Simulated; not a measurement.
# CuO: magnetic order and moments

Aim, for CuO: find which magnetic order is lowest.

Method: DFT PBEsol, scalar-relativistic, plane waves, PAW for the base; runs at other levels say so in their headings and inputs.

3 further runs of the same task are left out: 2 that didn't finish, 1 set aside as unsound or not needed.

### 1 Starting point

The structure is monoclinic, space group C2/c (No. 15). The conventional cell has a = 4.100 Å, b = 4.045 Å, c = 5.176 Å, α = 90.00°, β = 90.27°, γ = 90.00°. Cu (site symmetry -1) has 4 O at 1.94 Å in its first shell of neighbours. Around O (site symmetry 2) lie 4 Cu at 1.94 Å.

The space group C2/c holds at a tolerance of 0.01 Å; at 0.001 Å the coordinates give P-1. Cell or atoms stand a little off a more symmetric structure (P4_2/mmc at a tolerance of 0.3 Å), so results at this geometry aren't those of that ideal crystal.

As a file:

```
Cu O
1.0
     2.87950    0.00000    0.00000
     0.03907    2.87928    0.00000
     0.01750    0.01724    5.17634
Cu O
2 2
Direct
  0.50000 0.00000 0.50000
  0.00000 0.50000 0.00000
  0.00158 0.99833 0.25011
  0.99842 0.00167 0.74989
```

Source of the structure: the Materials Project (structure only). It is taken as it stands there.

### 2 The base input

Contents of input.yaml:

```yaml
crystal:
  lattice:
    - [2.8795009639, 0.0, 0.0]
    - [0.039072758, 2.8792794796, 0.0]
    - [0.0174953863, 0.0172449008, 5.1763391994]
  atoms:
    - { symbol: Cu, position: [0.5, 0.0, 0.5] }
    - { symbol: Cu, position: [0.0, 0.5, 0.0] }
    - { symbol: O, position: [0.00157603, 0.99832822, 0.2501129] }
    - { symbol: O, position: [0.99842397, 0.00167178, 0.7498871] }
basis:
  ecutwfc: 420
kpoints:
  mp_grid: { grid: [14, 14, 8] }
hamiltonian:
  xc: pbesol
scf:
  occupations: { method: gaussian, width: 0.1 }
output:
  forces: true
  stress: true
  eigenvalues: true
  populations: true
```

It was run beforehand and gave: -3574.1361 eV/atom at zero smearing, pressure -2.05 GPa, largest force 0.013 eV/Å, no gap on the mesh, in 8 SCF cycles and 2.4 min.

### 3 Magnetic start: large parallel starting moments

Edit input.yaml of step 2 so:

```diff
@@ -6,4 +6,4 @@
   atoms:
-    - { symbol: Cu, position: [0.5, 0.0, 0.5] }
-    - { symbol: Cu, position: [0.0, 0.5, 0.0] }
+    - { symbol: Cu, position: [0.5, 0.0, 0.5], spin: 2.5 }
+    - { symbol: Cu, position: [0.0, 0.5, 0.0], spin: 2.5 }
     - { symbol: O, position: [0.00157603, 0.99832822, 0.2501129] }
@@ -18,2 +18,3 @@
   occupations: { method: gaussian, width: 0.1 }
+  lower_state_search: "off"
 output:
@@ -23 +24,3 @@
   populations: true
+magnetization:
+  spin_polarized: true
```

Started as:

```sh
$ dft run input.yaml --threads 1 --pin off --max-ram 2560MiB --backend cpu --events-out ev --progress --plain --runs-dir out
```

Log, cut to the lines that bear on the results:

```text
Warning: RAYON_NUM_THREADS=1 ignored (pool sized by the plan → 1); use --threads N
[...]
Pseudopotentials: kind: paw
Pseudopotential: Cu, paw, valence charge 19, recommended cutoff 420 eV (normal), Cu.paw
Pseudopotential: O, paw, valence charge 6, recommended cutoff 420 eV (normal), O.paw
Functional definition: PBEsol
[...]
Crystal: 4 atoms, lattice volume = 42.916 Å³
Basis set: ecut = 420 eV, 827 PW (Γ), exchange–correlation on 40×40×72 points (8 copies of the dense FFT grid, shifted against one another)
Bands: 33, of which v1, the nominal top of the filled ones, is band 25 counted from 1 (24 counted from 0)
Symmetry: 2 space group operations
Space group: P-1 (ITA 2), of the structure as read, at distance tolerance 3.5e-5 Å
Magnetic group: BNS 2.4 (UNI 4), of the structure as read, at distance tolerance 3.5e-5 Å
k-points: 788 of 1568
[...]
Starting moments: Σ|m| = 5 μB on 2 of 4 sites
[...]
SCF iter   1: F=—  HF=-14294.215146 eV  |F-HF|=—  |Δ(HF+E_count)|=         —  Δρ=2.06e-1 (↑2.06e-1 ↓1.70e-1)  dr2=6.34e-1  dr2_m=1.36e1  M=1.671 μB ∫|m|=1.824 μB  β_m=0.30  ethr=1.27e-3  ⟨swp⟩=1.0  Hψ=248231  notcnv=0
[...]
spin=Collinear: Kerker preconditioning applied to the charge; magnetization (m = ρ↑ − ρ↓) channel mixes plain (no charge-response kernel on spin).
[...]
spin-set hold released at iteration 9 (site moments contracting): the magnetisation degrees of freedom join the quasi-Newton model from the next iteration; the mixer history was flushed
[...]
SCF iter  25: F=-14296.550960 eV  HF=-14296.550960 eV  |F-HF|=8.00e-11  |Δ(HF+E_count)|=  1.31e-10  Δρ=4.55e-7 (↑2.68e-7 ↓4.55e-7)  dr2=1.40e-10  dr2_m=1.63e-11  M=0.000 μB ∫|m|=0.000 μB  ethr=1.81e-12  ⟨swp⟩=1.0  Hψ=118442  notcnv=0
WARN: the starting moments were not kept: the SCF closed with an absolute magnetisation of 1.7e-5 μB, where they sum to 5 μB in size (2 sites). That is at most 0.1 of that sum. Measured as dr2_m measures the in/out step, that magnetisation stands 2.9e-10 eV from none, at or under the [...]
SCF converged after 25 iterations
Magnetization: 0.0000 μB (25.0000 up, 25.0000 down)
Absolute magnetization: 0.0000 μB (∫|ρ↑−ρ↓|, with the PAW one-centre terms)
Spin contamination: 0.0000 ħ² per cell (⟨S²⟩ above its minimum at these occupations)
Per-site moments (μB) at R_I (Å): [(2.0611069321072117e-6, 0.7983571883277322), (8.221729059002164e-6, 0.7986000271989621), (3.0476986693467492e-6, 0.7983571883277322), (3.0476986694651386e-6, 0.7983571883277323)]
Free energy (F): -14296.550960 eV
[...]
E sigma→0 (E₀):  -14296.544534 eV
Entropy (-TS):   -0.012854 eV (-3.213 meV/atom)
Fermi energy:    11.289066 eV
[...]
--- Forces (eV/Å), atoms counted from 1 ---
  atom   1  Cu     0.00000000     0.00000000     0.00000000
  atom   2  Cu     0.00000000     0.00000000     0.00000000
  atom   3  O     -0.00543340     0.00692707    -0.00893050
  atom   4  O      0.00543340    -0.00692707     0.00893050
[...]
--- Stress (GPa, compression-positive) ---
       -0.763722      -0.091283      -0.015476
       -0.091283      -0.800906      -0.003362
       -0.015476      -0.003362      -4.573446
  P = ⅓ Tr σ = -2.0460 GPa (-20.460 kbar)
--- Band table (eV; the first three rows and the last of 1576) ---
[...]
--- Löwdin populations: 4 sites ---
  site symbol       q [e]    m [muB]
     0     Cu     18.0194     0.0000
     1     Cu     18.0203     0.0000
     2      O      6.8657     0.0000
     3      O      6.8657     0.0000
  spilling = 0.004577 (of n_electrons = 50.000000)
```

Wall time 9.5 min (1 thread of Intel Xeon at 2.50GHz (Skylake/Cascade Lake), shared host); peak memory 1.5 GiB.

Result: -3574.1361 eV/atom at zero smearing, pressure -2.05 GPa, largest force 0.013 eV/Å and no gap on the mesh. The moments have vanished. The log warns that the starting moments were lost.

### 4 Magnetic start: antiferromagnetic in the cell, signs +-

Edit input.yaml of step 3 so:

```diff
@@ -6,4 +6,4 @@
   atoms:
-    - { symbol: Cu, position: [0.5, 0.0, 0.5], spin: 2.5 }
-    - { symbol: Cu, position: [0.0, 0.5, 0.0], spin: 2.5 }
+    - { symbol: Cu, position: [0.5, 0.0, 0.5], spin: 1.0 }
+    - { symbol: Cu, position: [0.0, 0.5, 0.0], spin: -1.0 }
     - { symbol: O, position: [0.00157603, 0.99832822, 0.2501129] }
```

Started as:

```sh
$ dft run input.yaml --threads 1 --pin off --max-ram 2560MiB --backend cpu --events-out ev --progress --plain --runs-dir out
```

Log, cut to the lines that bear on the results:

```text
Warning: RAYON_NUM_THREADS=1 ignored (pool sized by the plan → 1); use --threads N
[...]
Pseudopotentials: kind: paw
Pseudopotential: Cu, paw, valence charge 19, recommended cutoff 420 eV (normal), Cu.paw
Pseudopotential: O, paw, valence charge 6, recommended cutoff 420 eV (normal), O.paw
Functional definition: PBEsol
[...]
Crystal: 4 atoms, lattice volume = 42.916 Å³
Basis set: ecut = 420 eV, 827 PW (Γ), exchange–correlation on 40×40×72 points (8 copies of the dense FFT grid, shifted against one another)
Bands: 32, of which v1, the nominal top of the filled ones, is band 25 counted from 1 (24 counted from 0)
Symmetry: 2 space group operations
Space group: P-1 (ITA 2), of the structure as read, at distance tolerance 3.5e-5 Å
Magnetic group: BNS 2.4 (UNI 4), of the structure as read, at distance tolerance 3.5e-5 Å
k-points: 788 of 1568
[...]
Starting moments: Σ|m| = 2 μB on 2 of 4 sites
Starting magnetic order: compensated ferrimagnet; no operation exchanges its spin sublattices
[...]
WARN: the starting moments were not kept: the SCF closed with an absolute magnetisation of 1.9e-5 μB, where they sum to 2 μB in size (2 sites). That is at most 0.1 of that sum. Measured as dr2_m measures the in/out step, that magnetisation stands 3.4e-10 eV from none, at or under the [...]
Per-site moments (μB) at R_I (Å): [(-2.9332026899586126e-6, 0.7983571883277322), (-8.729249044935066e-6, 0.7986000271989621), (-3.1828682706968506e-6, 0.7983571883277322), (-3.182868270788472e-6, 0.7983571883277323)]
Free energy (F): -14296.550960 eV
[...]
E sigma→0 (E₀):  -14296.544534 eV
Entropy (-TS):   -0.012854 eV (-3.213 meV/atom)
Fermi energy:    11.289062 eV
[...]
--- Forces (eV/Å), atoms counted from 1 ---
  atom   1  Cu     0.00000000     0.00000000     0.00000000
  atom   2  Cu     0.00000000     0.00000000     0.00000000
  atom   3  O     -0.00543328     0.00692701    -0.00892293
  atom   4  O      0.00543328    -0.00692701     0.00892293
[...]
--- Stress (GPa, compression-positive) ---
       -0.763709      -0.091282      -0.015477
       -0.091282      -0.800814      -0.003363
       -0.015477      -0.003363      -4.573385
  P = ⅓ Tr σ = -2.0460 GPa (-20.460 kbar)
--- Band table (eV; the first three rows and the last of 1576) ---
[...]
--- Löwdin populations: 4 sites ---
  site symbol       q [e]    m [muB]
     0     Cu     18.0194    -0.0000
     1     Cu     18.0203    -0.0000
     2      O      6.8657    -0.0000
     3      O      6.8657    -0.0000
  spilling = 0.004577 (of n_electrons = 50.000000)
```

Wall time 11 min (1 thread of Intel Xeon at 2.50GHz (Skylake/Cascade Lake), shared host); peak memory 1.5 GiB.

This run gives -3574.1361 eV/atom at zero smearing, pressure -2.05 GPa, largest force 0.013 eV/Å and no gap on the mesh. The moments have vanished. The log warns that the starting moments were lost.

### 5 The magnetic starts in order of energy

All runs keep the base geometry. Signs run over the atoms with starting moments. Energies are extrapolated to zero smearing. Site moments are spin moments in atom-centred spheres that scale with the neighbour distance.

| start | ends | energy above the lowest (meV/atom) | site moments (μB) | gap on the mesh (eV) | pressure (GPa) | CPU time |
| --- | --- | --- | --- | --- | --- | --- |
| no spin | non-magnetic (imposed) | 0.00 | none | metal | -2.0 | 2.4 min |
| large parallel starting moments | non-magnetic | 0.00 | none over 0.05 | metal | -2.0 | 9.5 min |
| antiferromagnetic in the cell, signs +- | non-magnetic | 0.00 | none over 0.05 | metal | -2.0 | 11 min |

### 6 Magnetic start with U = 4 eV: no spin polarisation

Contents of input.yaml:

```yaml
crystal:
  lattice:
    - [2.8795009639, 0.0, 0.0]
    - [0.039072758, 2.8792794796, 0.0]
    - [0.0174953863, 0.0172449008, 5.1763391994]
  atoms:
    - { symbol: Cu, position: [0.5, 0.0, 0.5] }
    - { symbol: Cu, position: [0.0, 0.5, 0.0] }
    - { symbol: O, position: [0.00157603, 0.99832822, 0.2501129] }
    - { symbol: O, position: [0.99842397, 0.00167178, 0.7498871] }
basis:
  ecutwfc: 420
kpoints:
  mp_grid: { grid: [14, 14, 8] }
hamiltonian:
  xc: pbesol
  hubbard: { sites: [{ species: Cu, l: d, u_eff: 4.0 }] }
scf:
  occupations: { method: gaussian, width: 0.05 }
output:
  forces: true
  stress: true
  eigenvalues: true
```

Started as:

```sh
$ dft run input.yaml --threads 1 --pin off --max-ram 2560MiB --backend cpu --events-out ev --progress --plain --runs-dir out
```

Log, cut to the lines that bear on the results:

```text
Warning: RAYON_NUM_THREADS=1 ignored (pool sized by the plan → 1); use --threads N
Cu: projections on atomic orbitals take those of the free atom [Ne] 3s2 3p6 3d10 4s1, of charge +0.00 (hamiltonian.pseudopotentials.projection_atoms); the dataset's partial waves leave at most 2.0e-6 of an orbital's norm unspanned inside its sphere
O: projections on atomic orbitals take those of the free atom [He] 2s2 2p4, of charge +0.00 (hamiltonian.pseudopotentials.projection_atoms); the dataset's partial waves leave at most 1.9e-8 of an orbital's norm unspanned inside its sphere
[...]
Pseudopotentials: kind: paw
Pseudopotential: Cu, paw, valence charge 19, recommended cutoff 420 eV (normal), Cu.paw
Pseudopotential: O, paw, valence charge 6, recommended cutoff 420 eV (normal), O.paw
Functional definition: PBEsol
[...]
Crystal: 4 atoms, lattice volume = 42.916 Å³
[...]
SCF iter   1: F=—  HF=-14294.457903 eV  |F-HF|=—  |Δ(HF+E_count)|=         —  Δρ=7.33e-2  dr2=1.46e0  ethr=2.89e-3  ⟨swp⟩=1.0  Hψ=112488  notcnv=0
[...]
SCF iter  12: F=-14294.729798 eV  HF=-14294.729798 eV  |F-HF|=4.74e-8  |Δ(HF+E_count)|=   8.94e-8  Δρ=9.19e-6  dr2=2.63e-8  ethr=2.00e-10  ⟨swp⟩=3.0  Hψ=83837  notcnv=0
[...]
SCF converged after 12 iterations
Free energy (F): -14294.729798 eV
[...]
E sigma→0 (E₀):  -14294.728326 eV
Entropy (-TS):   -0.002944 eV (-0.736 meV/atom)
Fermi energy:    10.857461 eV
[...]
--- Forces (eV/Å), atoms counted from 1 ---
  atom   1  Cu     0.00000000     0.00000000     0.00000000
  atom   2  Cu     0.00000000     0.00000000     0.00000000
  atom   3  O     -0.00341498     0.00502097    -0.00849648
  atom   4  O      0.00341498    -0.00502097     0.00849648
[...]
--- Stress (GPa, compression-positive) ---
        0.917089      -0.039160       0.001418
       -0.039160       0.881408       0.015883
        0.001418       0.015883      -1.709619
  P = ⅓ Tr σ = 0.0296 GPa (0.296 kbar)
--- Band table (eV; the first three rows and the last of 788) ---
[...]
Occupation matrices written to <dir>
```

It took 3.4 min on 1 thread of Intel Xeon at 2.50GHz (Skylake/Cascade Lake), shared host; peak memory 1.5 GiB.

Result: -3573.6821 eV/atom at zero smearing, pressure 0.03 GPa, largest force 0.010 eV/Å and no gap on the mesh. The log warns that the count of filled bands differs between k-points.

(Part 1 of 2 ends here.)
